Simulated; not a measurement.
# YRh: how the settings move a single-point run

How sensitive is a single-point run of YRh to its settings? A reference run comes first, then two runs with altered input.

Computed with an electronic-structure code (reference: DFT, PBE, all-electron LAPW, scalar-relativistic, unless a step's input says otherwise).

## 1. The system as given

It takes space group Pm-3m (No. 221, cubic). Conventional cell: a = 3.407 Å, b = 3.407 Å, c = 3.407 Å, α = 90.00°, β = 90.00°, γ = 90.00°. Around Y (site symmetry m-3m) lie 8 Rh at 2.95 Å. Rh (site symmetry m-3m) is surrounded by 8 Y at 2.95 Å.

Coordinates:

```
CELL_PARAMETERS angstrom
3.40700 0.00000 0.00000
0.00000 3.40700 0.00000
0.00000 0.00000 3.40700
ATOMIC_POSITIONS crystal
Y 0.50000 0.50000 0.50000
Rh 0.00000 0.00000 0.00000
```

## 2. The reference run

The input, input.yaml:

```yaml
crystal:
  lattice:
    - [3.407, 0.0, 0.0]
    - [0.0, 3.407, 0.0]
    - [0.0, 0.0, 3.407]
  atoms:
    - { symbol: "Y", position: [0.5, 0.5, 0.5] }
    - { symbol: Rh, position: [0.0, 0.0, 0.0] }
kpoints:
  mp_grid: { grid: [11, 11, 11] }
scf:
  occupations: { method: fermi_dirac, width: 0.05 }
hamiltonian:
  xc: pbe
  pseudopotentials: { kind: all_electron, lapw: { basis_error: 0.001 } }
output:
  forces: true
  stress: true
  eigenvalues: true
basis:
  ecutwfc: 180
```

Launch:

```console
> dft run input.yaml --threads 1 --pin off --max-ram 2048MiB --backend cpu --events-out ev --progress --plain --runs-dir out
```

From the output:

```text
[...]
Basis set: ecut = 180 eV, 203 PW (Γ), exchange–correlation at level 2
[...]
k-points: 56 of 1331
[...]
SCF iter   1: F=—  HF=-222308.659638 eV  |F-HF|=—  |Δ(HF+E_count)|=         —  Δρ=1.98e-2  dr2=1.02e-1  ethr=2.31e-4  ⟨swp⟩=2.7  Hψ=10318  notcnv=0
preconditioner: auto → Resta (q_TF=auto, 2.777 Å⁻¹)  ε∞=5.4  [insulator: Δε(μ)=0.199 eV  Ē_g=11.930 eV  σ=0.050 eV  W_gap=0.74  n_scr=18 (ndim 8)  ℏωp=25.1 eV  f_vac=0.000  D(μ)=0.42/eV (n_scr^D=0)  ε∞_Penn≈5.4]
SCF iter   2: F=—  HF=-222309.493593 eV  |F-HF|=—  |Δ(HF+E_count)|=   8.34e-1  Δρ=4.73e-2  dr2=1.87e0  ethr=2.31e-4  ⟨swp⟩=3.0  Hψ=5195  notcnv=0  recentre
[...]
SCF iter   9: F=—  HF=-222308.283592 eV  |F-HF|=—  |Δ(HF+E_count)|=   1.72e-5  Δρ=1.94e-5  dr2=1.30e-7  ethr=6.41e-8  ⟨swp⟩=2.0  Hψ=4554  notcnv=0
SCF iter  10: F=-222308.283592 eV  HF=-222308.283592 eV  |F-HF|=9.31e-10  |Δ(HF+E_count)|=   1.72e-9  Δρ=5.84e-6  dr2=1.31e-8  ethr=2.95e-10  ⟨swp⟩=2.5  Hψ=4585  notcnv=0
[...]
SCF converged after 10 iterations
Free energy (F): -222308.283592 eV
[...]
E sigma→0 (E₀):  -222308.281266 eV
[...]
Fermi energy:    17.645836 eV
[...]
  P = ⅓ Tr σ = 2.6655 GPa (26.655 kbar)
[...]
```

Wall time 13 s (1 thread of Arm Neoverse V1, shared host); peak memory 0.34 GiB.

## 3. Changed: mp_grid.grid [7, 7, 7], hubbard.sites [{species: Rh, l: d, u_eff: 2.0}], hubbard.double_counting amf, spin_polarized true

input.yaml, as its differences from that of step 2:

```diff
@@ -9,3 +9,3 @@
 kpoints:
-  mp_grid: { grid: [11, 11, 11] }
+  mp_grid: { grid: [7, 7, 7] }
 scf:
@@ -15,2 +15,3 @@
   pseudopotentials: { kind: all_electron, lapw: { basis_error: 0.001 } }
+  hubbard: { sites: [{ species: Rh, l: d, u_eff: 2.0 }], double_counting: amf }
 output:
@@ -21 +22,3 @@
   ecutwfc: 180
+magnetization:
+  spin_polarized: true
```

Launch:

```console
> dft run input.yaml --threads 1 --pin off --max-ram 2048MiB --backend cpu --events-out ev --progress --plain --runs-dir out
```

The log of the run:

```text
Y: projections on atomic orbitals take those of the free atom 1s2 2s2 2p6 3s2 3p6 3d10 4s2 4p6 4d1 5s2, of charge +0.00 (hamiltonian.pseudopotentials.projection_atoms)
Rh: projections on atomic orbitals take those of the free atom 1s2 2s2 2p6 3s2 3p6 3d10 4s2 4p6 4d8 5s1, of charge +0.00 (hamiltonian.pseudopotentials.projection_atoms)
LAPW: plane waves up to 6.873 Å⁻¹, error target 1.0e-3 eV per atom; small_component_spin mean_spin; the cutoff is typed (target and bands ask for 208.6 eV, largest radius times wave number 10.5, largest estimated error of a free atom 1.8e-3 eV); Y in spheres of 1.425 Å, 27 of its electrons in bands, Dirac shells []; Rh in spheres of 1.525 Å, 17 of its electrons in bands, Dirac shells []
band count auto-derived: 28 (N_el = 44.0; filled up to band 22; 27 by the electrons, moments and atoms)
Engine: dft
Pseudopotentials: kind: all_electron
Pseudopotential: Y, LAPW, valence charge 27, Koelling and Harmon's equation, gaussian nucleus
Pseudopotential: Rh, LAPW, valence charge 17, Koelling and Harmon's equation, gaussian nucleus
Functional definition: PBE
  parameter kappa = 0.804
  parameter beta = 0.06672455060314922
  exchange = pbe_x(kappa = kappa, mu = beta*pi^2/3)
  correlation = pbe_c(beta = beta)
Crystal: 2 atoms, lattice volume = 39.547 Å³
Basis set: ecut = 180 eV, 203 PW (Γ), exchange–correlation at level 2
Bands: 28, of which v1, the nominal top of the filled ones, is band 22 counted from 1 (21 counted from 0)
Symmetry: 48 space group operations
Space group: Pm-3m (ITA 221), of the structure as read, at distance tolerance 3.4e-5 Å
k-points: 20 of 343
Non-local potential: Y, projectors of the file, none
Non-local potential: Rh, projectors of the file, none
Initial density: superposition of atomic densities (chi_scale 0.1, normalization cell, long waves kept (reshape's long-wave potential 0.00 eV rms))
Initial wavefunctions: plane waves of lowest kinetic energy (no species holds an atomic orbital)
Functional: x = pbe(κ = 0.804, μ = 0.2195149727645171), c = pbe(β = 0.06672455060314922)
iter 1 solved again at ethr=2.25e-4 eV; its pass at ethr=1.00e-1 eV (dr2=9.92e-2 eV) is discarded
SCF iter   1: F=—  HF=-222306.563773 eV  |F-HF|=—  |Δ(HF+E_count)|=         —  Δρ=3.90e-2 (↑2.89e-2 ↓3.90e-2)  dr2=3.23e-1  dr2_m=3.69e-1  M=2.254 μB ∫|m|=2.254 μB  ethr=2.25e-4  ⟨swp⟩=2.8  Hψ=3781  notcnv=0
Mixer restart at iter 1: flushing history
SCF iter   2: F=—  HF=-222308.280400 eV  |F-HF|=—  |Δ(HF+E_count)|=         —  Δρ=3.25e-2 (↑3.25e-2 ↓2.70e-2)  dr2=9.97e-2  dr2_m=2.90e-1  M=0.209 μB ∫|m|=0.239 μB  β_m=0.30  ethr=2.25e-4  ⟨swp⟩=3.0  Hψ=3664  notcnv=0
preconditioner: auto → Resta (q_TF=auto, 2.777 Å⁻¹)  ε∞=4.9  [insulator: Δε(μ)=0.188 eV  Ē_g=12.669 eV  σ=0.050 eV  W_gap=0.54  n_scr=18 (ndim 8)  ℏωp=25.1 eV  f_vac=0.000  D(μ)=0.55/eV (n_scr^D=0)  ε∞_Penn≈4.9]
spin=Collinear: Resta preconditioning applied to the charge; magnetization (m = ρ↑ − ρ↓) channel mixes plain (no charge-response kernel on spin).
SCF iter   3: F=—  HF=-222308.385141 eV  |F-HF|=—  |Δ(HF+E_count)|=   1.05e-1  Δρ=2.96e-2 (↑2.09e-2 ↓2.96e-2)  dr2=7.23e-1  dr2_m=1.64e-1  M=0.120 μB ∫|m|=0.137 μB  β_m=0.37  ethr=2.25e-4  ⟨swp⟩=3.0  Hψ=3767  notcnv=0
preconditioner: auto → Kerker (q_TF=auto, 2.777 Å⁻¹)  [metal: Δε(μ)=0.099 eV  Ē_g=12.965 eV  σ=0.050 eV  W_gap=0.41  n_scr=18 (ndim 8)  ℏωp=25.1 eV  f_vac=0.000  D(μ)=0.70/eV (n_scr^D=0)]
spin=Collinear: Kerker preconditioning applied to the charge; magnetization (m = ρ↑ − ρ↓) channel mixes plain (no charge-response kernel on spin).
SCF iter   4: F=—  HF=-222308.340878 eV  |F-HF|=—  |Δ(HF+E_count)|=   4.43e-2  Δρ=1.62e-2 (↑1.62e-2 ↓1.39e-2)  dr2=2.88e-2  dr2_m=7.12e-2  M=0.106 μB ∫|m|=0.143 μB  β_m=0.37  ethr=2.25e-4  ⟨swp⟩=3.0  Hψ=3534  notcnv=0
SCF iter   5: F=—  HF=-222308.343405 eV  |F-HF|=—  |Δ(HF+E_count)|=   2.53e-3  Δρ=4.44e-3 (↑3.13e-3 ↓4.44e-3)  dr2=3.86e-2  dr2_m=1.56e-3  M=0.056 μB ∫|m|=0.090 μB  β_m=0.72  ethr=6.55e-5  ⟨swp⟩=3.0  Hψ=3710  notcnv=0
Mixer restart at iter 5: flushing history
SCF iter   6: F=—  HF=-222308.345660 eV  |F-HF|=—  |Δ(HF+E_count)|=         —  Δρ=1.46e-3 (↑1.46e-3 ↓1.46e-3)  dr2=8.29e-3  dr2_m=4.40e-10  M=0.000 μB ∫|m|=0.000 μB  β_m=0.72  ethr=6.55e-5  ⟨swp⟩=2.0  Hψ=2986  notcnv=0
the basis was enlarged: its passes take 657.4 KiB over the memory plan, 2 of 2 planned eigensolver slots
SCF iter   7: F=—  HF=-222308.346046 eV  |F-HF|=—  |Δ(HF+E_count)|=   3.86e-4  Δρ=1.36e-3 (↑1.36e-3 ↓1.36e-3)  dr2=7.66e-3  dr2_m=1.57e-10  M=-0.000 μB ∫|m|=0.000 μB  β_m=0.83  ethr=1.88e-5  ⟨swp⟩=2.0  Hψ=3265  notcnv=0
SCF iter   8: F=—  HF=-222308.348595 eV  |F-HF|=—  |Δ(HF+E_count)|=   2.55e-3  Δρ=1.06e-3 (↑1.06e-3 ↓1.06e-3)  dr2=1.67e-3  dr2_m=3.22e-11  M=0.000 μB ∫|m|=0.000 μB  β_m=0.21  ethr=1.74e-5  ⟨swp⟩=2.0  Hψ=3176  notcnv=0  recentre
SCF iter   9: F=—  HF=-222308.345158 eV  |F-HF|=—  |Δ(HF+E_count)|=   3.44e-3  Δρ=7.04e-4 (↑7.04e-4 ↓7.03e-4)  dr2=2.00e-3  dr2_m=4.34e-11  M=0.000 μB ∫|m|=0.000 μB  β_m=0.40  ethr=3.80e-6  ⟨swp⟩=2.4  Hψ=3310  notcnv=0
iter 10 solved again at ethr=3.33e-8 eV; its pass at ethr=3.80e-6 eV (dr2=1.46e-5 eV) is discarded
SCF iter  10: F=—  HF=-222308.345010 eV  |F-HF|=—  |Δ(HF+E_count)|=   1.48e-4  Δρ=8.86e-5 (↑8.86e-5 ↓8.86e-5)  dr2=1.46e-5  dr2_m=3.58e-12  M=0.000 μB ∫|m|=0.000 μB  β_m=0.72  ethr=3.33e-8  ⟨swp⟩=2.0  Hψ=5433  notcnv=0
SCF iter  11: F=—  HF=-222308.345011 eV  |F-HF|=—  |Δ(HF+E_count)|=   1.29e-6  Δρ=4.77e-5 (↑4.77e-5 ↓4.77e-5)  dr2=3.02e-6  dr2_m=7.67e-13  M=-0.000 μB ∫|m|=0.000 μB  β_m=0.86  ethr=3.32e-8  ⟨swp⟩=2.0  Hψ=3296  notcnv=0
SCF iter  12: F=—  HF=-222308.345013 eV  |F-HF|=—  |Δ(HF+E_count)|=   1.62e-6  Δρ=2.48e-5 (↑2.48e-5 ↓2.48e-5)  dr2=1.88e-6  dr2_m=9.91e-14  M=-0.000 μB ∫|m|=0.000 μB  β_m=0.87  ethr=6.86e-9  ⟨swp⟩=2.0  Hψ=3296  notcnv=0  recentre
SCF iter  13: F=—  HF=-222308.345012 eV  |F-HF|=—  |Δ(HF+E_count)|=   9.35e-7  Δρ=1.36e-5 (↑1.36e-5 ↓1.36e-5)  dr2=2.50e-7  dr2_m=6.44e-14  M=-0.000 μB ∫|m|=0.000 μB  β_m=0.78  ethr=4.28e-9  ⟨swp⟩=2.0  Hψ=3296  notcnv=0
SCF iter  14: F=-222308.345012 eV  HF=-222308.345012 eV  |F-HF|=8.44e-9  |Δ(HF+E_count)|=   6.86e-8  Δρ=2.10e-6 (↑2.10e-6 ↓2.10e-6)  dr2=6.68e-9  dr2_m=3.31e-15  M=-0.000 μB ∫|m|=0.000 μB  ethr=5.69e-10  ⟨swp⟩=2.0  Hψ=3296  notcnv=0
SCF 1 converged in 14 iterations: F = -222308.345012 eV  dr2 = 6.68e-9
SCF converged after 14 iterations
Magnetization: -0.0000 μB (22.0000 up, 22.0000 down)
Absolute magnetization: 0.0000 μB (∫|ρ↑−ρ↓|)
Spin contamination: 0.0000 ħ² per cell (⟨S²⟩ above its minimum at these occupations)
Per-site moments (μB) at R_I (Å): [(3.7196677737938444e-8, 1.4253604911778384), (-2.3690359185479792e-7, 1.5251880155491444)]
Free energy (F): -222308.345012 eV
Harris-Foulkes:  -222308.345012 eV  (|F-HF|=8.44e-9)
Internal energy: -222308.337986 eV  (E = F + TS)
E sigma→0 (E₀):  -222308.341499 eV
Entropy (-TS):   -0.007026 eV (-3.513 meV/atom)
Fermi energy:    17.634124 eV
--- Per-component energies (eV) ---
  E_band       = -3035.179158
  E_kinetic    = 230622.935830
  E_xc         = -6767.776576
  E_hubbard    = -0.041803  (on-site DFT+U / exact-exchange correction)
  E_vhub       = -0.083572  (the Hubbard potential's part of the band-sum identity)
  E_electrostatic = -446163.455436  (all electrons and nuclei)
  E_smearing   = -0.007026  (= −TS)
  E_closure    = -0.000000  (closes the sum)
  E_atoms      = -222294.758485  (free atoms, spherical and without spin; not in F)
  Σ components = -222308.345012   (vs F -222308.345012, Δ=0.00e0)
  Basis errors (estimates in eV, not in F): energy 7.2e-4 per atom: plane waves 6.8e-4 (3.7e-4 summed), levels above the bands 6.2e-71, relativity 5.9e-8, radial functions 4.1e-5, core shells 1.2e-6; eigenvalues (radial functions only) 1.9e-6; not estimated: angular momenta, meshes, grids; target (lapw.basis_error) 1.0e-3; muffin-tin radii Y 1.425 Å, Rh 1.525 Å
DFT+U double counting: amf (around mean field; hamiltonian.hubbard.double_counting)
--- Forces (eV/Å), atoms counted from 1 ---
  atom   1  Y      0.00000000     0.00000000     0.00000000
  atom   2  Rh     0.00000000     0.00000000     0.00000000
  max |Σ_I F_I| component: 2.32e-31 eV/Å
--- Stress (GPa, compression-positive) ---
        2.787567       0.000000       0.000000
        0.000000       2.787567       0.000000
        0.000000       0.000000       2.787567
  P = ⅓ Tr σ = 2.7876 GPa (27.876 kbar)
--- Band table (eV; the first three rows and the last of 40) ---
  k-point 0 ↑: bands = ["-262.7864", "-262.7864", "-262.7864", "-127.3995", "-127.3995", "-127.3936", "-127.3936", "-127.3936", "-60.4178", "-28.3215", "-28.3215", "-28.3215", "-24.5152", "-4.3342", "-4.3342", "-4.3342", "11.7643", "13.8330", "13.8330", "15.8400", "15.8400", "15.8400", "19.8916", "19.8916", "23.5307", "23.5307", "23.5307", "25.5837"]
  k-point 1 ↑: bands = ["-262.7864", "-262.7864", "-262.7864", "-127.3995", "-127.3995", "-127.3936", "-127.3936", "-127.3936", "-60.4175", "-28.3286", "-28.3210", "-28.3210", "-24.5048", "-4.4432", "-4.3286", "-4.3286", "12.1487", "13.9819", "14.0840", "15.8030", "15.8030", "15.8969", "19.5795", "19.9708", "22.2843", "22.2843", "23.3718", "24.6588"]
  k-point 2 ↑: bands = ["-262.7864", "-262.7864", "-262.7864", "-127.3995", "-127.3995", "-127.3936", "-127.3936", "-127.3936", "-60.4169", "-28.3445", "-28.3198", "-28.3198", "-24.4812", "-4.6797", "-4.3160", "-4.3160", "13.1748", "14.3773", "14.6589", "15.7339", "15.7339", "16.0313", "18.8331", "19.6250", "20.8693", "20.8693", "23.0166", "23.7700"]
  k-point 19 ↓: bands = ["-262.7864", "-262.7864", "-262.7864", "-127.3995", "-127.3995", "-127.3936", "-127.3936", "-127.3936", "-60.4139", "-28.3447", "-28.3445", "-28.3445", "-24.3942", "-4.7307", "-4.7307", "-4.7280", "14.8516", "15.0584", "15.0584", "16.2936", "16.2936", "16.4988", "17.6502", "17.6502", "23.3258", "23.7019", "23.7019", "25.6373"]
Occupation matrices written to <dir>
```

Wall time 16 s (1 thread of Arm Neoverse V1, shared host); peak memory 0.37 GiB.

Changing the k-point mesh, Hubbard U, double counting of the Hubbard term and spin polarisation moves the energy by -30.7 meV/atom, and the mesh shows a spacing of 0.02 eV at the Fermi level, which on a coarse mesh need not be a gap. The moments died out, so spin adds nothing to this shift. The U term adds an energy of its own, so the shift says nothing about which run is better. A gap read on a mesh depends on which points the mesh holds, and a coarse mesh shifts the density too.

## 4. Variant: mp_grid.grid [6, 6, 6]

input.yaml, as its differences from that of step 2:

```diff
@@ -9,3 +9,3 @@
 kpoints:
-  mp_grid: { grid: [11, 11, 11] }
+  mp_grid: { grid: [6, 6, 6] }
 scf:
```

Launch:

```console
> dft run input.yaml --threads 1 --pin off --max-ram 2048MiB --backend cpu --events-out ev --progress --plain --runs-dir out
```

The log of the run:

```text
LAPW: plane waves up to 6.873 Å⁻¹, error target 1.0e-3 eV per atom; small_component_spin mean_spin; the cutoff is typed (target and bands ask for 208.6 eV, largest radius times wave number 10.5, largest estimated error of a free atom 1.8e-3 eV); Y in spheres of 1.425 Å, 27 of its electrons in bands, Dirac shells []; Rh in spheres of 1.525 Å, 17 of its electrons in bands, Dirac shells []
[... 9 set-up lines as earlier in the session ...]
Crystal: 2 atoms, lattice volume = 39.547 Å³
Basis set: ecut = 180 eV, 203 PW (Γ), exchange–correlation at level 2
Bands: 27, of which v1, the nominal top of the filled ones, is band 22 counted from 1 (21 counted from 0)
[... 2 set-up lines as earlier in the session ...]
k-points: 20 of 216
[... 5 set-up lines as earlier in the session ...]
iter 1 solved again at ethr=2.79e-4 eV; its pass at ethr=1.00e-1 eV (dr2=1.23e-1 eV) is discarded
SCF iter   1: F=—  HF=-222308.578927 eV  |F-HF|=—  |Δ(HF+E_count)|=         —  Δρ=2.08e-2  dr2=1.23e-1  ethr=2.79e-4  ⟨swp⟩=2.7  Hψ=3686  notcnv=0
preconditioner: auto → Kerker (q_TF=auto, 2.777 Å⁻¹)  [metal: Δε(μ)=0.111 eV  Ē_g=11.927 eV  σ=0.050 eV  W_gap=0.50  n_scr=18 (ndim 8)  ℏωp=25.1 eV  f_vac=0.000  D(μ)=1.75/eV (n_scr^D=18)]
SCF iter   2: F=—  HF=-222309.537552 eV  |F-HF|=—  |Δ(HF+E_count)|=   9.59e-1  Δρ=4.86e-2  dr2=1.97e0  ethr=2.79e-4  ⟨swp⟩=3.0  Hψ=1864  notcnv=0  recentre
SCF iter   3: F=—  HF=-222308.253531 eV  |F-HF|=—  |Δ(HF+E_count)|=    1.28e0  Δρ=1.47e-2  dr2=1.76e-1  ethr=2.79e-4  ⟨swp⟩=3.0  Hψ=1824  notcnv=0
iter 4 solved again at ethr=2.72e-5 eV; its pass at ethr=2.79e-4 eV (dr2=1.20e-2 eV) is discarded
SCF iter   4: F=—  HF=-222308.220581 eV  |F-HF|=—  |Δ(HF+E_count)|=   3.29e-2  Δρ=6.23e-3  dr2=1.20e-2  ethr=2.72e-5  ⟨swp⟩=2.0  Hψ=2724  notcnv=0
SCF iter   5: F=—  HF=-222308.214358 eV  |F-HF|=—  |Δ(HF+E_count)|=   6.22e-3  Δρ=3.25e-3  dr2=2.58e-3  ethr=2.72e-5  ⟨swp⟩=2.0  Hψ=1597  notcnv=0
SCF iter   6: F=—  HF=-222308.206663 eV  |F-HF|=—  |Δ(HF+E_count)|=         —  Δρ=2.34e-3  dr2=5.37e-3  ethr=5.87e-6  ⟨swp⟩=3.0  Hψ=1717  notcnv=0
the basis was enlarged: its passes take 766.8 KiB over the memory plan, 1 of 1 planned eigensolver slots
SCF iter   7: F=—  HF=-222308.206363 eV  |F-HF|=—  |Δ(HF+E_count)|=   3.00e-4  Δρ=1.89e-3  dr2=3.22e-3  ethr=5.87e-6  ⟨swp⟩=2.0  Hψ=1554  notcnv=0
SCF iter   8: F=—  HF=-222308.205294 eV  |F-HF|=—  |Δ(HF+E_count)|=   1.07e-3  Δρ=4.53e-4  dr2=1.63e-4  ethr=5.87e-6  ⟨swp⟩=2.0  Hψ=1570  notcnv=0
SCF iter   9: F=—  HF=-222308.205236 eV  |F-HF|=—  |Δ(HF+E_count)|=   5.81e-5  Δρ=1.55e-4  dr2=1.70e-5  ethr=3.70e-7  ⟨swp⟩=2.0  Hψ=1630  notcnv=0
SCF iter  10: F=—  HF=-222308.205224 eV  |F-HF|=—  |Δ(HF+E_count)|=   1.19e-5  Δρ=4.38e-5  dr2=1.25e-6  ethr=3.85e-8  ⟨swp⟩=2.0  Hψ=1630  notcnv=0
SCF iter  11: F=—  HF=-222308.205224 eV  |F-HF|=—  |Δ(HF+E_count)|=   6.12e-7  Δρ=1.10e-5  dr2=6.71e-8  ethr=2.84e-9  ⟨swp⟩=2.0  Hψ=1630  notcnv=0
SCF iter  12: F=-222308.205224 eV  HF=-222308.205224 eV  |F-HF|=9.75e-9  |Δ(HF+E_count)|=   2.56e-8  Δρ=2.44e-6  dr2=3.50e-9  ethr=1.53e-10  ⟨swp⟩=2.0  Hψ=1630  notcnv=0
SCF 1 converged in 12 iterations: F = -222308.205224 eV  dr2 = 3.50e-9
SCF converged after 12 iterations
Free energy (F): -222308.205224 eV
Harris-Foulkes:  -222308.205224 eV  (|F-HF|=9.75e-9)
Internal energy: -222308.187158 eV  (E = F + TS)
E sigma→0 (E₀):  -222308.196191 eV
Entropy (-TS):   -0.018065 eV (-9.033 meV/atom)
Fermi energy:    17.676927 eV
--- Per-component energies (eV) ---
  E_band       = -3033.628848
  E_kinetic    = 230622.561735
  E_xc         = -6767.918625
  E_electrostatic = -446162.830268  (all electrons and nuclei)
  E_smearing   = -0.018065  (= −TS)
  E_closure    = 0.000000  (closes the sum)
  E_atoms      = -222294.758485  (free atoms, spherical and without spin; not in F)
  Σ components = -222308.205224   (vs F -222308.205224, Δ=0.00e0)
  Basis errors (estimates in eV, not in F): energy 7.1e-4 per atom: plane waves 6.7e-4 (3.6e-4 summed), levels above the bands 2.5e-55, relativity 5.9e-8, radial functions 3.9e-5, core shells 1.2e-6; eigenvalues (radial functions only) 2.2e-6; not estimated: angular momenta, meshes, grids; target (lapw.basis_error) 1.0e-3; muffin-tin radii Y 1.425 Å, Rh 1.525 Å
--- Forces (eV/Å), atoms counted from 1 ---
  atom   1  Y      0.00000000     0.00000000     0.00000000
  atom   2  Rh    -0.00000000     0.00000000     0.00000000
  max |Σ_I F_I| component: 3.70e-31 eV/Å
--- Stress (GPa, compression-positive) ---
        2.558361      -0.000000       0.000000
       -0.000000       2.558361       0.000000
        0.000000       0.000000       2.558361
  P = ⅓ Tr σ = 2.5584 GPa (25.584 kbar)
--- Band table (eV; the first three rows and the last of 20) ---
  k-point 0: bands = ["-262.7708", "-262.7708", "-262.7708", "-127.3837", "-127.3837", "-127.3771", "-127.3771", "-127.3771", "-60.3427", "-28.2524", "-28.2524", "-28.2524", "-24.4917", "-4.3134", "-4.3134", "-4.3134", "11.7685", "13.7497", "13.7497", "15.9783", "15.9783", "15.9783", "19.8713", "19.8713", "23.5554", "23.5554", "23.5554"]
  k-point 1: bands = ["-262.7708", "-262.7708", "-262.7708", "-127.3837", "-127.3837", "-127.3771", "-127.3771", "-127.3771", "-60.3424", "-28.2619", "-28.2516", "-28.2516", "-24.4777", "-4.4581", "-4.3058", "-4.3058", "12.2865", "13.9459", "14.0835", "15.9311", "15.9311", "16.0567", "19.4575", "19.9579", "22.0356", "22.0356", "23.3412"]
  k-point 2: bands = ["-262.7708", "-262.7708", "-262.7708", "-127.3837", "-127.3837", "-127.3771", "-127.3771", "-127.3771", "-60.3417", "-28.2808", "-28.2502", "-28.2502", "-24.4497", "-4.7354", "-4.2905", "-4.2905", "13.5979", "14.4317", "14.7767", "15.8587", "15.8587", "16.2241", "18.5595", "19.2305", "20.5349", "20.5349", "22.9145"]
  k-point 19: bands = ["-262.7708", "-262.7708", "-262.7708", "-127.3837", "-127.3837", "-127.3771", "-127.3771", "-127.3771", "-60.3386", "-28.2767", "-28.2767", "-28.2767", "-24.3640", "-4.7283", "-4.7283", "-4.7283", "15.2227", "15.2227", "15.2227", "16.6316", "16.6316", "16.6316", "17.0241", "17.0241", "22.6479", "24.4914", "24.4914"]
```

Wall time 6.4 s (1 thread of Arm Neoverse V1, shared host); peak memory 0.27 GiB.

Changing the k-point mesh moves the energy by +39.2 meV/atom. Sampling errors of the energy have no fixed sign. Cost: 12 SCF cycles against 10, 6.4 s against 13 s. These settings are too coarse to quote as the system's properties.

## 5. Side by side

```tsv
run	ending	energy change	pressure (GPa)	gap (eV)	force (eV/Å)	cycles	time
reference	converged	0	2.7	0.00	0.00	10	13 s
1: mp_grid.grid [7, 7, 7], hubbard.sites [{species: Rh, l: d, u_eff: 2.0}], hubbard.double_counting amf, spin_polarized true	converged	-30.7 meV/atom (Hubbard term changed: no physical gain or loss)	2.8	0.02	0.00	14	16 s
2: mp_grid.grid [6, 6, 6]	converged	+39.2 meV/atom	2.6	0.00	0.00	12	6.4 s
```

Residual by cycle in the longest SCF loop of each run; runs are numbered as in the table. The quantity is the density residual dr2, in eV.

```tsv
cycle	reference	run 1	run 2
1	0.102	0.323	0.123
2	1.87	0.0997	1.97
3	0.133	0.723	0.176
5	8.3e-4	0.0386	0.00258
6	0.00334	0.00829	0.00537
7	6.5e-4	0.00766	0.00322
8	2.8e-5	0.00167	1.6e-4
9	1.3e-7	0.002	1.7e-5
10	1.3e-8	1.5e-5	1.3e-6
12	-	1.9e-6	3.5e-9
13	-	2.5e-7	-
14	-	6.7e-9	-
```

What this shows: «mp_grid.grid [6, 6, 6]» moves the energy by +39.2 meV/atom. A changed U is a change of model: its shifts are not errors of convergence. Of the variants the dearest is «mp_grid.grid [7, 7, 7], hubbard.sites [{species: Rh, l: d, u_eff: 2.0}], hubbard.double_counting amf, spin_polarized true» (16 s), the cheapest «mp_grid.grid [6, 6, 6]» (6.4 s), on a shared host.
